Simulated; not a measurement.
# Se: a listed cell, distorted in several ways, part 2 of 2

Aim: see how energy, forces, stress and gap of Se answer to moves of single atoms, distortions that keep the symmetry, other functionals. Nothing is relaxed unless a step says so.

DFT PBE, scalar-relativistic, plane waves, PAW.

### Step 5. A distortion that keeps the symmetry

The change: strain xx, yy, zz, yz, xz, xy = -2.9, -2.9, +3.1, +0.0, +0.0, +0.0 %; atoms moved by 0.15 Å root mean square, at most 0.15 Å.

Contents of input.yaml:

```yaml
crystal:
  lattice:
    - [4.2387069104, 0.0, 0.0]
    - [-2.1193534552, 3.6708278636, 0.0]
    - [0.0, 0.0, 5.10617088]
  atoms:
    - { symbol: Se, position: [0.1910451831, 0.0, 0.3333333333] }
    - { symbol: Se, position: [0.0, 0.1910451831, 0.6666666667] }
    - { symbol: Se, position: [0.8089548169, 0.8089548169, 0.0] }
basis:
  ecutwfc: 420
kpoints:
  mp_grid: { grid: [9, 9, 6] }
hamiltonian:
  xc: pbe
scf:
  occupations: { method: gaussian, width: 0.02 }
output:
  forces: true
  stress: true
  eigenvalues: true
```

The log of the run:

```text
Warning: RAYON_NUM_THREADS=1 ignored (pool sized by the plan → 1); use --threads N
Engine: dft, aarch64-unknown-linux-gnu
Pseudopotentials: kind: paw
Pseudopotential: Se, paw, valence charge 16, recommended cutoff 420 eV (normal), Se.paw
Functional definition: PBE
  parameter kappa = 0.804
  parameter beta = 0.06672455060314922
  exchange = pbe_x(kappa = kappa, mu = beta*pi^2/3)
  correlation = pbe_c(beta = beta)
Crystal: 3 atoms, lattice volume = 79.450 Å³
Basis set: ecut = 420 eV, 1559 PW (Γ), exchange–correlation on 60×60×72 points (8 copies of the dense FFT grid, shifted against one another)
Bands: 29, of which v1, the nominal top of the filled ones, is band 24 counted from 1 (23 counted from 0)
Symmetry: 6 space group operations
Space group: P3121 (ITA 152), of the structure as read, at distance tolerance 4.3e-5 Å
k-points: 62 of 486 (time reversal used)
Non-local potential: Se, projectors of the file, l = 0: 2, l = 1: 2, l = 2: 3, l = 3: 1
PAW form: soft (Blöchl's): semilocal exchange-correlation on the pseudo side does not see the compensation charge
PAW one-centre angular grid: Se, 590 points (default); XC on 64 Gauss nodes
Initial density: superposition of atomic densities (neutral atoms: chi_scale 0, normalization atom), corrected by the library's trained network
Initial wavefunctions: pseudopotential atomic-orbital guess
Functional: x = pbe(κ = 0.804, μ = 0.2195149727645171), c = pbe(β = 0.06672455060314922)
SCF iter   1: F=—  HF=-16406.255428 eV  |F-HF|=—  |Δ(HF+E_count)|=         —  Δρ=2.08e-3  dr2=3.46e-3  ethr=1.77e-3  ⟨swp⟩=6.3  Hψ=7973  notcnv=0
preconditioner: auto → Resta (q_TF=auto, 2.509 Å⁻¹)  ε∞=3.5  [insulator: Δε(μ)=0.022 eV  Ē_g=11.157 eV  σ=0.020 eV  W_gap=0.52  n_scr=22 (ndim 8)  ℏωp=17.7 eV  f_vac=0.109  D(μ)=0.56/eV (n_scr^D=0)  ε∞_Penn≈3.5]
SCF iter   2: F=—  HF=-16406.255582 eV  |F-HF|=—  |Δ(HF+E_count)|=   1.54e-4  Δρ=1.16e-3  dr2=8.06e-4  ethr=7.21e-6  ⟨swp⟩=2.1  Hψ=3901  notcnv=0  defer=61
preconditioner: auto → LDOS  [insulator: Δε(μ)=0.404 eV  Ē_g=11.154 eV  σ=0.020 eV  W_gap=0.63  n_scr=22 (ndim 8)  ℏωp=17.7 eV  f_vac=0.108  D(μ)=0.72/eV (n_scr^D=2)  ε∞_Penn≈3.5  β→1.0]
SCF iter   3: F=—  HF=-16406.256320 eV  |F-HF|=—  |Δ(HF+E_count)|=   7.37e-4  Δρ=2.81e-4  dr2=5.82e-5  ethr=1.68e-6  ⟨swp⟩=2.0  Hψ=3474  notcnv=0  defer=61
SCF iter   4: F=—  HF=-16406.256214 eV  |F-HF|=—  |Δ(HF+E_count)|=   1.06e-4  Δρ=1.06e-4  dr2=1.55e-5  ethr=1.21e-7  ⟨swp⟩=2.0  Hψ=3226  notcnv=0  defer=61
SCF iter   5: F=—  HF=-16406.256182 eV  |F-HF|=—  |Δ(HF+E_count)|=   3.12e-5  Δρ=3.53e-5  dr2=6.23e-7  ethr=3.22e-8  ⟨swp⟩=2.0  Hψ=2209  notcnv=0  defer=61
SCF iter   6: F=—  HF=-16406.256183 eV  |F-HF|=—  |Δ(HF+E_count)|=   2.22e-7  Δρ=8.07e-6  dr2=4.32e-8  ethr=2.08e-10  ⟨swp⟩=8.7  Hψ=9387  notcnv=0
SCF iter   7: F=-16406.256183 eV  HF=-16406.256183 eV  |F-HF|=1.24e-8  |Δ(HF+E_count)|=   5.55e-8  Δρ=2.71e-6  dr2=5.47e-9  ethr=8.99e-11  ⟨swp⟩=4.0  Hψ=6511  notcnv=0
SCF 1 converged in 7 iterations: F = -16406.256183 eV  dr2 = 5.47e-9
SCF converged after 7 iterations
Free energy (F): -16406.256183 eV
Harris-Foulkes:  -16406.256183 eV  (|F-HF|=1.24e-8)
Internal energy: -16406.256035 eV  (E = F + TS)
E sigma→0 (E₀):  -16406.256109 eV
Entropy (-TS):   -0.000148 eV (-0.049 meV/atom)
Fermi energy:    7.499211 eV
--- Per-component energies (eV) ---
  E_band       = -1215.965244
  E_kinetic    = 359.955526
  E_local      = -7938.429009  (includes V_loc(G=0)·N_el)
  E_nonlocal   = -1784.079588
  E_hartree    = 3893.880571
  E_xc         = -314.302547
  E_vxc        = -296.556814  (∫ρ·V_xc dr)
  E_paw        = -5734.686247  (= ΣΔE_a)
  E_vpaw       = 655.381006  (= ΣTr[D̂ρ^β])
  E_aug_tail   = -0.001718  (compensation charges beyond the density's cutoff)
  E_ewald      = -4888.593024
  E_smearing   = -0.000148  (= −TS)
  E_closure    = 0.000000  (closes the sum)
  Σ components = -16406.256183   (vs F -16406.256183, Δ=0.00e0)
--- Forces (eV/Å), atoms counted from 1 ---
  atom   1  Se     3.94825112     0.00000000     0.00000000
  atom   2  Se    -1.97412556     3.41928577     0.00000000
  atom   3  Se    -1.97412556    -3.41928577     0.00000000
  max |Σ_I F_I| component: 8.88e-16 eV/Å
--- Stress (GPa, compression-positive) ---
       11.289870       0.000000      -0.000000
        0.000000      11.289870      -0.000000
        0.000000      -0.000000      21.073034
  P = ⅓ Tr σ = 14.5509 GPa (145.509 kbar)
--- Band table (eV; the first three rows and the last of 62) ---
  k-point 0: bands = ["-41.0995", "-41.0995", "-41.0385", "-40.9865", "-40.9865", "-40.9177", "-40.8571", "-40.8395", "-40.8395", "-40.7607", "-40.7607", "-40.7560", "-40.7539", "-40.7129", "-40.7129", "-9.6122", "-4.9932", "-4.9932", "3.0674", "3.0674", "3.7936", "4.8883", "4.8883", "6.9419", "9.8277", "9.8277", "10.9272", "12.8462", "13.4292"]
  k-point 1: bands = ["-41.1078", "-41.0876", "-41.0408", "-41.0003", "-40.9713", "-40.9223", "-40.8559", "-40.8462", "-40.8322", "-40.7635", "-40.7582", "-40.7554", "-40.7519", "-40.7190", "-40.7089", "-9.4739", "-6.3111", "-3.5873", "2.4621", "3.3411", "3.8215", "4.8773", "5.2942", "6.7253", "9.2563", "9.8062", "10.6156", "13.4831", "13.5288"]
  k-point 2: bands = ["-41.1125", "-41.0734", "-41.0478", "-41.0101", "-40.9571", "-40.9325", "-40.8541", "-40.8508", "-40.8265", "-40.7658", "-40.7564", "-40.7551", "-40.7455", "-40.7271", "-40.7066", "-9.0616", "-7.4575", "-2.2632", "1.5680", "3.5551", "3.8492", "5.2908", "5.7058", "6.3050", "8.4944", "9.5165", "10.0498", "13.6345", "14.6030"]
  k-point 61: bands = ["-41.1139", "-41.0590", "-41.0590", "-41.0135", "-40.9445", "-40.9445", "-40.8530", "-40.8530", "-40.8244", "-40.7670", "-40.7552", "-40.7552", "-40.7371", "-40.7371", "-40.7049", "-8.0400", "-8.0400", "-2.5924", "0.5258", "2.2114", "2.2114", "5.2453", "7.2968", "7.2968", "7.4883", "11.0359", "11.0359", "13.7786", "14.9090"]
```

Run time: 15 s. Hardware: 1 thread of an Arm CPU, shared host; peak memory 0.36 GiB.

### Step 6. One atom moved

What differs from the listed cell: atom 2 (Se) moved by 0.15 Å.

Contents of input.yaml:

```yaml
crystal:
  lattice:
    - [4.3661999489, 0.0, 0.0]
    - [-2.1830999745, 3.7812400738, 0.0]
    - [0.0, 0.0, 4.9536]
  atoms:
    - { symbol: Se, position: [0.2254, 0.0, 0.3333333333] }
    - { symbol: Se, position: [0.0198347628, 0.2650695256, 0.6666666667] }
    - { symbol: Se, position: [0.7746, 0.7746, 0.0] }
basis:
  ecutwfc: 420
kpoints:
  mp_grid: { grid: [9, 9, 6] }
hamiltonian:
  xc: pbe
scf:
  occupations: { method: gaussian, width: 0.02 }
output:
  forces: true
  stress: true
  eigenvalues: true
```

The log of the run:

```text
Warning: RAYON_NUM_THREADS=1 ignored (pool sized by the plan → 1); use --threads N
[... 8 set-up lines as earlier in the session ...]
Crystal: 3 atoms, lattice volume = 81.782 Å³
Basis set: ecut = 420 eV, 1583 PW (Γ), exchange–correlation on 60×60×72 points (8 copies of the dense FFT grid, shifted against one another)
Bands: 29, of which v1, the nominal top of the filled ones, is band 24 counted from 1 (23 counted from 0)
[... 2 set-up lines as earlier in the session ...]
k-points: 244 of 486 (time reversal used)
[... 6 set-up lines as earlier in the session ...]
SCF iter   1: F=—  HF=-16407.181269 eV  |F-HF|=—  |Δ(HF+E_count)|=         —  Δρ=1.39e-3  dr2=1.33e-3  ethr=1.77e-3  ⟨swp⟩=6.2  Hψ=30594  notcnv=0
preconditioner: auto → Resta (q_TF=auto, 2.496 Å⁻¹)  ε∞=3.9  [insulator: Δε(μ)=0.595 eV  Ē_g=10.260 eV  σ=0.020 eV  W_gap=1.00  n_scr=20 (ndim 8)  ℏωp=17.4 eV  f_vac=0.086  D(μ)=0.00/eV (n_scr^D=0)  ε∞_Penn≈3.9]
SCF iter   2: F=—  HF=-16407.181547 eV  |F-HF|=—  |Δ(HF+E_count)|=   2.78e-4  Δρ=8.33e-4  dr2=4.68e-4  ethr=2.77e-6  ⟨swp⟩=2.0  Hψ=15860  notcnv=0  defer=244
SCF iter   3: F=—  HF=-16407.181894 eV  |F-HF|=—  |Δ(HF+E_count)|=   3.46e-4  Δρ=2.15e-4  dr2=3.86e-5  ethr=9.76e-7  ⟨swp⟩=2.0  Hψ=13662  notcnv=0
automatic band count: iteration 3 solves 28 bands in place of 29: the levels show a gap, and the empty bands left out lie too high to hold charge; the band table lists the bands solved (type scf.n_extra_bands for more)
SCF iter   4: F=—  HF=-16407.181916 eV  |F-HF|=—  |Δ(HF+E_count)|=   2.21e-5  Δρ=8.29e-5  dr2=4.16e-6  ethr=8.04e-8  ⟨swp⟩=2.0  Hψ=12688  notcnv=0
SCF iter   5: F=—  HF=-16407.181919 eV  |F-HF|=—  |Δ(HF+E_count)|=   3.61e-6  Δρ=2.43e-5  dr2=8.02e-7  ethr=8.66e-9  ⟨swp⟩=2.0  Hψ=12688  notcnv=0
SCF iter   6: F=—  HF=-16407.181919 eV  |F-HF|=—  |Δ(HF+E_count)|=   1.75e-7  Δρ=1.16e-5  dr2=1.78e-7  ethr=1.67e-9  ⟨swp⟩=2.0  Hψ=12577  notcnv=0
SCF iter   7: F=-16407.181919 eV  HF=-16407.181919 eV  |F-HF|=1.07e-8  |Δ(HF+E_count)|=   1.38e-8  Δρ=3.70e-6  dr2=1.35e-8  ethr=2.08e-10  ⟨swp⟩=5.0  Hψ=27615  notcnv=0
SCF 1 converged in 7 iterations: F = -16407.181919 eV  dr2 = 1.35e-8
SCF converged after 7 iterations
Free energy (F): -16407.181919 eV
Harris-Foulkes:  -16407.181919 eV  (|F-HF|=1.07e-8)
Internal energy: -16407.181919 eV  (E = F + TS)
E sigma→0 (E₀):  -16407.181919 eV
Fermi energy:    7.252704 eV
--- Per-component energies (eV) ---
  E_band       = -1225.317443
  E_kinetic    = 350.423017
  E_local      = -7652.817227  (includes V_loc(G=0)·N_el)
  E_nonlocal   = -1783.101199
  E_hartree    = 3749.638892
  E_xc         = -310.349944
  E_vxc        = -291.374253  (∫ρ·V_xc dr)
  E_paw        = -5736.103527  (= ΣΔE_a)
  E_vpaw       = 652.272599  (= ΣTr[D̂ρ^β])
  E_aug_tail   = -0.001779  (compensation charges beyond the density's cutoff)
  E_ewald      = -5024.870151
  E_smearing   = -0.000000  (= −TS)
  E_closure    = 0.000000  (closes the sum)
  Σ components = -16407.181919   (vs F -16407.181919, Δ=0.00e0)
--- Forces (eV/Å), atoms counted from 1 ---
  atom   1  Se     0.08921602     0.25204374     0.13813880
  atom   2  Se     0.02392186    -0.52967541     0.04910367
  atom   3  Se    -0.11313643     0.27763043    -0.18724437
  max |Σ_I F_I| component: 1.90e-6 eV/Å
--- Stress (GPa, compression-positive) ---
        0.866528       0.531503       0.636004
        0.531503      -0.880804       0.840685
        0.636005       0.840685       1.510867
  P = ⅓ Tr σ = 0.4989 GPa (4.989 kbar)
--- Band table (eV; the first three rows and the last of 244) ---
  k-point 0: bands = ["-41.4071", "-41.3867", "-41.3587", "-41.3507", "-41.3161", "-41.2990", "-41.2115", "-41.1705", "-41.1648", "-41.1304", "-41.1241", "-41.1174", "-41.0851", "-41.0802", "-41.0284", "-8.7250", "-4.8941", "-4.6632", "3.0600", "3.1143", "3.3370", "4.8592", "5.0411", "6.4067", "8.3279", "8.5590", "8.9924", "13.1791"]
  k-point 1: bands = ["-41.4085", "-41.3863", "-41.3578", "-41.3491", "-41.3160", "-41.3011", "-41.2115", "-41.1705", "-41.1648", "-41.1304", "-41.1237", "-41.1174", "-41.0851", "-41.0803", "-41.0284", "-8.5982", "-5.8170", "-3.7923", "2.8410", "3.1932", "3.4657", "4.8881", "5.2385", "6.2277", "8.1081", "8.3849", "8.7417", "13.6745"]
  k-point 2: bands = ["-41.4108", "-41.3856", "-41.3567", "-41.3445", "-41.3156", "-41.3061", "-41.2115", "-41.1705", "-41.1648", "-41.1304", "-41.1230", "-41.1174", "-41.0851", "-41.0805", "-41.0285", "-8.2258", "-6.7728", "-3.0458", "2.5131", "3.3887", "3.6030", "5.0279", "5.5991", "5.7904", "7.7157", "8.1459", "8.3530", "13.3947"]
  k-point 243: bands = ["-41.4083", "-41.3861", "-41.3577", "-41.3491", "-41.3160", "-41.3011", "-41.2115", "-41.1705", "-41.1648", "-41.1303", "-41.1242", "-41.1174", "-41.0851", "-41.0801", "-41.0284", "-8.1364", "-5.7650", "-4.3660", "1.7498", "2.2951", "3.1390", "4.7547", "5.2466", "6.1172", "8.3732", "9.1812", "9.9873", "12.3730"]
```

Run time: 60 s. Hardware: 1 thread of an Arm CPU, shared host; peak memory 0.62 GiB.

### Step 7. All points side by side

What follows sums up all 2 parts.

| step | case | energy (meV/atom) | pressure (GPa) | largest force (eV/Å) | gap on the mesh (eV) |
| --- | --- | --- | --- | --- | --- |
| 2 | one atom moved | +0.0 | 5.2 | 2.84 | 0.43 |
| 3 | a distortion that keeps the symmetry | +655.7 | 22.4 | 7.02 | 0.00 |
| 4 | another functional, on a distorted cell: LDA | n/a | -9.1 | 1.47 | 0.48 |
| 5 | a distortion that keeps the symmetry | +224.0 | 14.6 | 3.95 | 0.00 |
| 6 | one atom moved | -84.6 | 0.5 | 0.53 | 0.59 |

Energies are counted from step 2, with the smearing taken to zero. Other atoms or functionals have another zero of energy (n/a). A gap of 0.00 means none on the mesh at this level.

What this shows: Among the distorted cells of the listed formula and level the largest force, 7.02 eV/Å, comes in step 3, shared by 3 atoms. Among the distorted cells of the listed formula and level the gap runs from none (metal) to 0.59 eV. The final runs have no spin polarisation, so no magnetic state was tried and one may lie lower.

These are semilocal Kohn-Sham gaps, which aren't the measured quantity. Such gaps usually fall short of the measured ones.
